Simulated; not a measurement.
**NiSe2 (Pa-3): further runs on one cell**

Aim: for NiSe2 (Pa-3) in the cell below, make these runs: band edges over the zone; levels beside the band edges.

Method: DFT PBE+U (U_eff = 6.2 eV on Ni 3d), scalar-relativistic, plane waves, PAW.

### Step 1. Starting point

The structure is orthorhombic, space group Pbca (No. 61). Conventional cell: a = 6.168 Å, b = 6.170 Å, c = 6.186 Å, α = 90.00°, β = 90.00°, γ = 90.00°. Ni (site symmetry -1) has 6 Se at 2.58 to 2.59 Å as nearest neighbours. Se (site symmetry 1) is surrounded by 1 Se at 2.40 Å and 3 Ni at 2.58 to 2.59 Å.

Coordinates:

```cif
data_structure
_symmetry_space_group_name_H-M 'Pbca'
_symmetry_Int_Tables_number 61
_cell_length_a 6.1675
_cell_length_b 6.1703
_cell_length_c 6.1856
_cell_angle_alpha 90.000
_cell_angle_beta 90.000
_cell_angle_gamma 90.000
_cell_volume 235.40
loop_
_atom_site_label
_atom_site_type_symbol
_atom_site_symmetry_multiplicity
_atom_site_Wyckoff_symbol
_atom_site_fract_x
_atom_site_fract_y
_atom_site_fract_z
_atom_site_occupancy
Ni1 Ni 4 a 0.00000 0.00000 0.00000 1
Se1 Se 8 c 0.38691 0.38873 0.38828 1
```

This cell comes from an earlier session at PBE+U (U_eff = 6.2 eV on Ni 3d): 19.616 Å³/atom at 0.00 GPa, on a 4×4×4 mesh. The large moments point both ways and cancel.

### Step 2. Band edges over the zone

input.yaml reads:

```yaml
crystal:
  lattice:
    - [6.1855750585, 3.96161e-05, 7.21408e-05]
    - [4.21109e-05, 6.1675010399, 4.81686e-05]
    - [7.42385e-05, 4.77716e-05, 6.1703490218]
  atoms:
    - { symbol: Ni, position: [0.0, 0.0, 0.0], spin: 1.61 }
    - { symbol: Ni, position: [0.5, 0.0, 0.5], spin: 1.61 }
    - { symbol: Ni, position: [0.5, 0.5, 0.0], spin: -1.61 }
    - { symbol: Ni, position: [0.0, 0.5, 0.5], spin: -1.61 }
    - { symbol: Se, position: [0.3882786363, 0.3869064699, 0.3887267129] }
    - { symbol: Se, position: [0.1117254899, 0.613096005, 0.8887226587] }
    - { symbol: Se, position: [0.8882744826, 0.1130966709, 0.6112760863] }
    - { symbol: Se, position: [0.6117233901, 0.8869033268, 0.1112760207] }
    - { symbol: Se, position: [0.6117213637, 0.6130935301, 0.6112732871] }
    - { symbol: Se, position: [0.8882745101, 0.386903995, 0.1112773413] }
    - { symbol: Se, position: [0.1117255174, 0.8869033291, 0.3887239137] }
    - { symbol: Se, position: [0.3882766099, 0.1130966732, 0.8887239793] }
basis:
  ecutwfc: 420
  ecutrho_ratio: 4
kpoints:
  mp_grid: { grid: [4, 4, 4] }
  band_path: { path: [VBM, CBM], npoints: 2 }
hamiltonian:
  xc: pbe
  hubbard: { sites: [{ species: Ni, l: d, u_eff: 6.2 }] }
scf:
  occupations: { method: gaussian, width: 0.05 }
  lower_state_search: "off"
output:
  forces: true
  stress: true
  eigenvalues: true
  populations: true
  hubbard: { sites: [{ species: Ni, l: d }] }
magnetization:
  spin_polarized: true
checkpoint:
  read: start.run
  write: ck
  compress: false
  write_wavefunctions: false
  write_every: 100000
```

start.run is the folder with the converged state of an earlier run on this cell.

The run is started by

```bash
dft run input.yaml --threads 8 --pin off --max-ram 22528MiB --backend cpu --events-out ev --progress --plain --runs-dir out
```

The log of the run:

```text
Warning: 2 symmetry operations that the atoms keep within the bar at which the run's group was sought (crystal.symmetry.tolerance 1.0e-5, or twice it) were not taken beside the 2 unitary ones that the detection took (of a slab, those that keep its plane). If the more symmetric cell is meant, write the vectors of crystal.lattice to more decimals, or, with the positions in fractional coordinates, give it by lengths and angles (which lays the cell in the standard orientation, to which the deck's other Cartesian keys then refer), with the lengths that are meant to be equal typed equal, the angles likewise, and each angle that the symmetry fixes typed at its exact value (of a frozen-density pass: in the run whose state it reads). The detection then takes those 2 too, where the atoms keep them as a group. The lattice (crystal.lattice as typed, or as saved on a frozen-density pass laid at its state's geometry) misses each of them by more than the tolerance, the farthest off changing a squared length by the fraction 5.7e-5. The run does not impose them: its cell is that one, or, where this deck is also told that its lattice was moved onto its group, that cell laid onto the operations that were taken. If the cell is strained on purpose, what lies past the tolerance is rightly left out.
Warning: RAYON_NUM_THREADS=8 ignored (pool sized by the plan → 8); use --threads N
Ni: projections on atomic orbitals take those of the free atom [Ne] 3s2 3p6 3d8 4s2, of charge +0.00 (hamiltonian.pseudopotentials.projection_atoms); the dataset's partial waves leave at most 1.6e-6 of an orbital's norm unspanned inside its sphere
Se: projections on atomic orbitals take those of the free atom [Ar] 3d10 4s2 4p4, of charge +0.00 (hamiltonian.pseudopotentials.projection_atoms); the dataset's partial waves leave at most 2.3e-6 of an orbital's norm unspanned inside its sphere
Engine: dft, x86_64-unknown-linux-gnu
Pseudopotentials: kind: paw
Pseudopotential: Ni, paw, valence charge 18, recommended cutoff 420 eV (normal), Ni.paw
Pseudopotential: Se, paw, valence charge 16, recommended cutoff 420 eV (normal), Se.paw
Functional definition: PBE
  parameter kappa = 0.804
  parameter beta = 0.06672455060314922
  exchange = pbe_x(kappa = kappa, mu = beta*pi^2/3)
  correlation = pbe_c(beta = beta)
Crystal: 12 atoms, lattice volume = 235.396 Å³
Basis set: ecut = 420 eV, 4625 PW (Γ), exchange–correlation on 90×90×90 points (8 copies of the dense FFT grid, shifted against one another)
Bands: 124, of which v1, the nominal top of the filled ones, is band 100 counted from 1 (99 counted from 0)
Symmetry: 2 space group operations
Space group: P-1 (ITA 2), of the structure as read, at distance tolerance 6.2e-5 Å
Magnetic group: BNS 2.4 (UNI 4), of the structure as read, at distance tolerance 6.2e-5 Å
k-points: 36 of 64
Non-local potential: Ni, projectors of the file, l = 0: 3, l = 1: 2, l = 2: 3, l = 3: 1
Non-local potential: Se, projectors of the file, l = 0: 2, l = 1: 2, l = 2: 3, l = 3: 1
PAW form: soft (Blöchl's): semilocal exchange-correlation on the pseudo side does not see the compensation charge
PAW one-centre angular grid: Ni, 590 points (default); XC on 64 Gauss nodes
PAW one-centre angular grid: Se, 590 points (default); XC on 64 Gauss nodes
Initial density: read from a saved state, or passed on in memory by an earlier SCF of this step, an earlier step, the calling program or the single point that the run made first
Starting moments: Σ|m| = 6.44 μB on 4 of 12 sites; this step starts from the density that it was given
Initial wavefunctions: pseudopotential atomic-orbital guess
Functional: x = pbe(κ = 0.804, μ = 0.2195149727645171), c = pbe(β = 0.06672455060314922)
iter 1 solved again at ethr=9.58e-8 eV; its pass at ethr=3.10e-3 eV (dr2=1.92e-4 eV) is discarded
SCF iter   1: F=—  HF=-67105.837697 eV  |F-HF|=—  |Δ(HF+E_count)|=         —  Δρ=1.34e-7 (↑1.34e-7 ↓1.32e-7)  dr2=1.29e-10  dr2_m=4.25e-12  M=-0.000 μB ∫|m|=6.871 μB  β_m=0.30  ethr=9.58e-8  ⟨swp⟩=3.0  Hψ=56950  notcnv=0
eigensolver tolerance schedule: the retry pair's looser diagonalisation over-reported the residual by 1487735.69 of it (diagonalisation noise at an unbounded share of the residual, at the tolerance the schedule requests for it); recorded, not acted on — ethr = c·dr2/N_el stays at c = 1.0e-1
preconditioner: auto → Resta (q_TF=auto, 2.655 Å⁻¹)  ε∞=5.4  [insulator: Δε(μ)=0.420 eV  Ē_g=10.844 eV  σ=0.050 eV  W_gap=1.00  n_scr=80 (ndim 8)  ℏωp=22.7 eV  f_vac=0.010  D(μ)=0.00/eV (n_scr^D=0)  ε∞_Penn≈5.4]
spin=Collinear: Resta preconditioning applied to the charge; magnetization (m = ρ↑ − ρ↓) channel mixes plain (no charge-response kernel on spin).
SCF iter   2: F=—  HF=-67105.837631 eV  |F-HF|=—  |Δ(HF+E_count)|=   6.56e-5  Δρ=8.18e-8 (↑8.18e-8 ↓8.12e-8)  dr2=2.34e-11  dr2_m=4.63e-12  M=-0.000 μB ∫|m|=6.871 μB  β_m=0.28  ethr=1.00e-12  ⟨swp⟩=7.6  Hψ=37577  notcnv=0
SCF iter   3: F=-67105.837631 eV  HF=-67105.837631 eV  |F-HF|=1.46e-11  |Δ(HF+E_count)|=    0.00e0  Δρ=6.30e-8 (↑6.30e-8 ↓6.18e-8)  dr2=1.19e-11  dr2_m=3.29e-12  M=-0.000 μB ∫|m|=6.871 μB  ethr=1.00e-12  ⟨swp⟩=1.0  Hψ=18144  notcnv=0
SCF 1 converged in 3 iterations: F = -67105.837631 eV  dr2 = 1.19e-11
NSCF: frozen V_eff on 112 k-points
NSCF: frozen V_eff on 112 k-points
NSCF: frozen V_eff on 112 k-points
NSCF: frozen V_eff on 112 k-points
NSCF: frozen V_eff on 112 k-points
NSCF: frozen V_eff on 112 k-points
NSCF: frozen V_eff on 112 k-points
NSCF: frozen V_eff on 17 k-points
NSCF: frozen V_eff on 24 k-points
NSCF: frozen V_eff on 112 k-points
NSCF: frozen V_eff on 57 k-points
NSCF: frozen V_eff on 112 k-points
NSCF: frozen V_eff on 1 k-points
NSCF: frozen V_eff on 65 k-points
NSCF: frozen V_eff on 24 k-points
NSCF: frozen V_eff on 52 k-points
NSCF: frozen V_eff on 3 k-points
SCF converged after 3 iterations
Magnetization: -0.0000 μB (100.0000 up, 100.0000 down)
Absolute magnetization: 6.8652 μB (∫|ρ↑−ρ↓|, with the PAW one-centre terms)
Spin contamination: 3.7763 ħ² per cell (⟨S²⟩ above its minimum at these occupations)
Per-site moments (μB) at R_I (Å): [(1.4633032357559257, 1.0631886192673856), (1.463303229681711, 1.063184319461721), (-1.4633047619140904, 1.0631952968688814), (-1.4633023287601126, 1.06318504733903), (-0.03229504802042503, 0.9884658498760012), (-0.032295473736331896, 0.9884714129538246), (0.03229265030871864, 0.9884712785390015), (0.03229809923395134, 0.9884700581850502), (-0.0322950480204249, 0.9884658498760012), (-0.032295473736331876, 0.9884714129538246), (0.03229265030871928, 0.9884712785390015), (0.032298099233951355, 0.9884700581850502)]
Free energy (F): -67105.837631 eV
Harris-Foulkes:  -67105.837631 eV  (|F-HF|=1.46e-11)
Internal energy: -67105.837631 eV  (E = F + TS)
E sigma→0 (E₀):  -67105.837631 eV
Fermi energy:    11.268962 eV
--- Per-component energies (eV) ---
  E_band       = -4605.666218
  E_kinetic    = 2051.921193
  E_local      = -35273.550532  (includes V_loc(G=0)·N_el)
  E_nonlocal   = -2194.839994
  E_hartree    = 16243.657447
  E_xc         = -1162.406236
  E_vxc        = -1208.947914  (∫ρ·V_xc dr)
  E_hubbard    = 5.772203  (on-site DFT+U / exact-exchange correction)
  E_vhub       = -93.885678  (the Hubbard potential's part of the band-sum identity)
  E_paw        = -21825.049722  (= ΣΔE_a)
  E_vpaw       = -373.675059  (= ΣTr[D̂ρ^β])
  E_aug_tail   = -0.002881  (compensation charges beyond the density's cutoff)
  E_ewald      = -24951.339111
  E_smearing   = -0.000000  (= −TS)
  E_closure    = -0.000000  (closes the sum)
  Σ components = -67105.837631   (vs F -67105.837631, Δ=0.00e0)
--- Forces (eV/Å), atoms counted from 1 ---
  atom   1  Ni     0.00000000     0.00000000     0.00000000
  atom   2  Ni     0.00000000     0.00000000     0.00000000
  atom   3  Ni     0.00000000     0.00000000     0.00000000
  atom   4  Ni     0.00000000     0.00000000     0.00000000
  atom   5  Se     0.00009383    -0.00005795    -0.00001320
  atom   6  Se    -0.00031059    -0.00010587     0.00009872
  atom   7  Se     0.00022339    -0.00016379    -0.00011144
  atom   8  Se    -0.00021283     0.00002761    -0.00014725
  atom   9  Se    -0.00009383     0.00005795     0.00001320
  atom  10  Se     0.00031059     0.00010587    -0.00009872
  atom  11  Se    -0.00022339     0.00016379     0.00011144
  atom  12  Se     0.00021283    -0.00002761     0.00014725
  max |Σ_I F_I| component: 2.71e-20 eV/Å
--- Stress (GPa, compression-positive) ---
        0.003984      -0.000539      -0.000973
       -0.000539       0.004265      -0.000645
       -0.000973      -0.000645       0.001754
  P = ⅓ Tr σ = 0.0033 GPa (0.033 kbar)
--- Band table (eV; the first three rows and the last of 72) ---
  k-point 0 ↑: bands = ["-94.2106", "-94.2105", "-92.3791", "-92.3791", "-54.6641", "-54.6641", "-54.6085", "-54.6085", "-54.4873", "-54.4873", "-52.8293", "-52.8292", "-52.8087", "-52.8086", "-52.7604", "-52.7604", "-37.4901", "-37.4898", "-37.4845", "-37.4843", "-37.4174", "-37.4171", "-37.4119", "-37.4116", "-37.4051", "-37.4048", "-37.4042", "-37.4041", "-37.4005", "-37.4005", "-37.3874", "-37.3873", "-37.3832", "-37.3831", "-37.3825", "-37.3824", "-37.3788", "-37.3786", "-37.3657", "-37.3656", "-37.2214", "-37.2209", "-37.2206", "-37.2206", "-37.2189", "-37.2189", "-37.2183", "-37.2182", "-37.2121", "-37.2119", "-37.2115", "-37.2110", "-37.2099", "-37.2098", "-37.2089", "-37.2088", "-4.6903", "-3.5497", "-3.4826", "-3.4449", "-1.4157", "-1.4019", "-1.3647", "-0.7171", "3.5456", "3.6205", "3.7033", "3.7245", "4.4609", "4.4730", "4.5278", "4.7798", "4.7960", "4.8790", "5.1587", "5.4164", "5.4713", "5.6222", "5.6327", "5.7188", "5.7961", "5.7989", "5.8271", "6.1908", "6.2336", "6.3105", "6.4059", "6.5542", "6.5869", "6.9840", "7.0088", "7.0621", "8.2796", "8.3228", "8.3433", "8.9345", "9.0795", "9.7079", "10.0123", "10.8627", "11.7061", "12.0007", "12.1808", "12.5722", "12.9140", "13.1371", "13.1688", "13.1738", "14.1849", "16.4378", "16.5006", "16.5111", "16.8401", "16.9608", "17.0071", "18.0761", "18.1279", "18.1800", "18.2053", "18.2327", "18.3372", "18.3380", "18.4867", "18.5635"]
  k-point 1 ↑: bands = ["-94.2105", "-94.2105", "-92.3791", "-92.3791", "-54.6641", "-54.6641", "-54.6085", "-54.6085", "-54.4873", "-54.4873", "-52.8293", "-52.8292", "-52.8087", "-52.8086", "-52.7604", "-52.7604", "-37.4900", "-37.4898", "-37.4845", "-37.4843", "-37.4174", "-37.4171", "-37.4119", "-37.4117", "-37.4050", "-37.4048", "-37.4042", "-37.4041", "-37.4005", "-37.4005", "-37.3874", "-37.3873", "-37.3832", "-37.3831", "-37.3825", "-37.3824", "-37.3787", "-37.3786", "-37.3657", "-37.3656", "-37.2213", "-37.2209", "-37.2206", "-37.2205", "-37.2189", "-37.2189", "-37.2184", "-37.2183", "-37.2120", "-37.2119", "-37.2114", "-37.2111", "-37.2099", "-37.2098", "-37.2089", "-37.2088", "-4.5467", "-3.7189", "-3.4689", "-3.4637", "-1.3976", "-1.3843", "-1.3065", "-0.8673", "3.6102", "3.6454", "3.7369", "3.7909", "4.3775", "4.4316", "4.4894", "4.7705", "4.7754", "4.7932", "5.0600", "5.2335", "5.2849", "5.3990", "5.5159", "5.6100", "5.6330", "5.7054", "5.8218", "5.9514", "6.3841", "6.4467", "6.7538", "6.8582", "7.1219", "7.2546", "7.3726", "7.7152", "7.8558", "8.4667", "8.4951", "9.0015", "9.2379", "9.6870", "10.0925", "10.3545", "11.8781", "11.9762", "12.1658", "12.2155", "12.6231", "12.8095", "12.9227", "12.9887", "14.8116", "15.6297", "15.7652", "16.5191", "16.7249", "16.8435", "16.8607", "17.4570", "17.6770", "17.9498", "18.2102", "18.5746", "18.7044", "18.7103", "18.9633", "19.2917"]
  k-point 2 ↑: bands = ["-94.2105", "-94.2105", "-92.3791", "-92.3791", "-54.6641", "-54.6641", "-54.6085", "-54.6085", "-54.4873", "-54.4873", "-52.8293", "-52.8292", "-52.8086", "-52.8086", "-52.7604", "-52.7604", "-37.4899", "-37.4899", "-37.4845", "-37.4844", "-37.4173", "-37.4173", "-37.4118", "-37.4117", "-37.4049", "-37.4049", "-37.4042", "-37.4041", "-37.4005", "-37.4005", "-37.3874", "-37.3873", "-37.3831", "-37.3831", "-37.3824", "-37.3824", "-37.3787", "-37.3787", "-37.3657", "-37.3656", "-37.2211", "-37.2211", "-37.2205", "-37.2205", "-37.2189", "-37.2189", "-37.2184", "-37.2184", "-37.2120", "-37.2119", "-37.2113", "-37.2112", "-37.2099", "-37.2098", "-37.2089", "-37.2089", "-4.1653", "-4.1652", "-3.4462", "-3.4462", "-1.3693", "-1.3693", "-1.1373", "-1.1373", "3.6620", "3.6621", "3.7725", "3.7725", "4.4392", "4.4393", "4.5201", "4.5201", "4.7611", "4.7611", "5.0140", "5.0141", "5.1827", "5.1827", "5.5159", "5.5159", "5.6305", "5.6305", "5.8796", "5.8796", "6.4759", "6.4759", "7.0389", "7.0389", "7.4888", "7.4888", "8.0609", "8.0609", "8.1112", "8.1113", "8.8004", "8.8004", "9.4677", "9.4677", "9.9956", "9.9957", "12.0097", "12.0097", "12.1795", "12.1796", "12.4183", "12.4183", "12.7224", "12.7225", "15.0497", "15.0497", "15.7456", "15.7457", "16.0961", "16.0963", "17.5523", "17.5524", "18.1782", "18.1782", "18.2220", "18.2222", "19.1259", "19.1260", "19.5557", "19.5558"]
  k-point 35 ↓: bands = ["-94.2106", "-94.2105", "-92.3791", "-92.3791", "-54.6641", "-54.6641", "-54.6085", "-54.6085", "-54.4873", "-54.4873", "-52.8293", "-52.8292", "-52.8086", "-52.8086", "-52.7604", "-52.7604", "-37.4899", "-37.4898", "-37.4843", "-37.4843", "-37.4174", "-37.4173", "-37.4118", "-37.4118", "-37.4050", "-37.4049", "-37.4043", "-37.4042", "-37.4006", "-37.4005", "-37.3874", "-37.3874", "-37.3832", "-37.3831", "-37.3824", "-37.3823", "-37.3787", "-37.3786", "-37.3656", "-37.3656", "-37.2211", "-37.2210", "-37.2205", "-37.2204", "-37.2191", "-37.2190", "-37.2185", "-37.2185", "-37.2119", "-37.2118", "-37.2111", "-37.2110", "-37.2099", "-37.2099", "-37.2090", "-37.2090", "-3.7343", "-3.7342", "-3.6892", "-3.6891", "-1.5800", "-1.5798", "-1.4623", "-1.4623", "3.5331", "3.5331", "3.6199", "3.6199", "4.5968", "4.5968", "4.7319", "4.7319", "4.8125", "4.8125", "5.2841", "5.2842", "5.4960", "5.4961", "5.6420", "5.6420", "6.0490", "6.0490", "6.0722", "6.0722", "6.1028", "6.1029", "6.4438", "6.4439", "8.2882", "8.2882", "8.6258", "8.6259", "8.6663", "8.6664", "8.8105", "8.8105", "8.8588", "8.8588", "9.1203", "9.1204", "11.5535", "11.5536", "12.0133", "12.0134", "12.6313", "12.6314", "12.7175", "12.7175", "15.0935", "15.0936", "15.2722", "15.2724", "16.2005", "16.2007", "16.2226", "16.2228", "17.9631", "17.9633", "18.0276", "18.0278", "18.4347", "18.4348", "18.4679", "18.4680"]
Occupation matrices written to <dir>
--- Löwdin populations: 12 sites ---
  site symbol       q [e]    m [muB]
     0     Ni     17.1540     1.4209
     1     Ni     17.1540     1.4210
     2     Ni     17.1540    -1.4210
     3     Ni     17.1540    -1.4209
     4     Se     16.3167    -0.0648
     5     Se     16.3167    -0.0648
     6     Se     16.3167     0.0648
     7     Se     16.3167     0.0648
     8     Se     16.3167    -0.0648
     9     Se     16.3167    -0.0648
    10     Se     16.3167     0.0648
    11     Se     16.3167     0.0648
  spilling = 0.004250 (of n_electrons = 200.000000)
--- Occupation matrices: 4 shells (run DFT+U table (all-electron-ortho-atomic); ε = 3.04e-4) ---
  Ni0 d_3D: site group Ci (-1)
  Ni0 d_3D up     Tr n = 4.9682  λ = 0.992 0.992 0.994 0.994 0.996  [2× yz 0.32 (T2g 0.83) Ag(1.00) | z2 0.34 (Eg 0.77) Ag(1.00) | xz 0.57 (T2g 0.63) Ag(1.00) | z2 0.38 (Eg 0.52) Ag(1.00)]
  Ni0 d_3D dn     Tr n = 3.5342  λ = 0.256 0.309 0.989 0.989 0.992  [z2 0.41 (Eg 1.00) Ag(1.00) | x2-y2 0.44 (Eg 0.99) Ag(1.00) | 2× xz 0.29 (T2g 1.00) Ag(1.00) | xy 0.43 (T2g 1.00) Ag(1.00)]
  Ni1 d_3D: site group Ci (-1)
  Ni1 d_3D up     Tr n = 4.9682  λ = 0.992 0.992 0.994 0.994 0.996  [2× yz 0.32 (T2g 0.83) Ag(1.00) | z2 0.34 (Eg 0.77) Ag(1.00) | xz 0.57 (T2g 0.63) Ag(1.00) | z2 0.38 (Eg 0.52) Ag(1.00)]
  Ni1 d_3D dn     Tr n = 3.5342  λ = 0.256 0.309 0.989 0.989 0.992  [z2 0.41 (Eg 1.00) Ag(1.00) | x2-y2 0.44 (Eg 0.99) Ag(1.00) | 2× xz 0.29 (T2g 1.00) Ag(1.00) | xy 0.43 (T2g 1.00) Ag(1.00)]
  Ni2 d_3D: site group Ci (-1)
  Ni2 d_3D up     Tr n = 3.5342  λ = 0.256 0.309 0.989 0.989 0.992  [z2 0.41 (Eg 1.00) Ag(1.00) | x2-y2 0.44 (Eg 0.99) Ag(1.00) | 2× xz 0.29 (T2g 1.00) Ag(1.00) | xy 0.43 (T2g 1.00) Ag(1.00)]
  Ni2 d_3D dn     Tr n = 4.9682  λ = 0.992 0.992 0.994 0.994 0.996  [2× yz 0.32 (T2g 0.83) Ag(1.00) | z2 0.34 (Eg 0.77) Ag(1.00) | xz 0.57 (T2g 0.63) Ag(1.00) | z2 0.38 (Eg 0.52) Ag(1.00)]
  Ni3 d_3D: site group Ci (-1)
  Ni3 d_3D up     Tr n = 3.5342  λ = 0.256 0.309 0.989 0.989 0.992  [z2 0.41 (Eg 1.00) Ag(1.00) | x2-y2 0.44 (Eg 0.99) Ag(1.00) | 2× xz 0.29 (T2g 1.00) Ag(1.00) | xy 0.43 (T2g 1.00) Ag(1.00)]
  Ni3 d_3D dn     Tr n = 4.9682  λ = 0.992 0.992 0.994 0.994 0.996  [2× yz 0.32 (T2g 0.83) Ag(1.00) | z2 0.34 (Eg 0.77) Ag(1.00) | xz 0.57 (T2g 0.63) Ag(1.00) | z2 0.38 (Eg 0.52) Ag(1.00)]
  Tr n, λ and their labels are of the run-group-symmetrised matrices; stabiliser: 2 of 4 elements of G0×{1,Θ} (closed), max defect 1.3e-15 at τ = 6.4e-5
```

It took 5.1 min on 8 threads of Intel Xeon at 2.70GHz, shared host; peak memory 5.2 GiB.

This gives: volume 19.616 Å³/atom, pressure 0.00 GPa, gap on the mesh 0.42 eV, moments in the atoms' spheres Ni 1.46, -1.46 μB.

(Continued in part 2 of 2.)
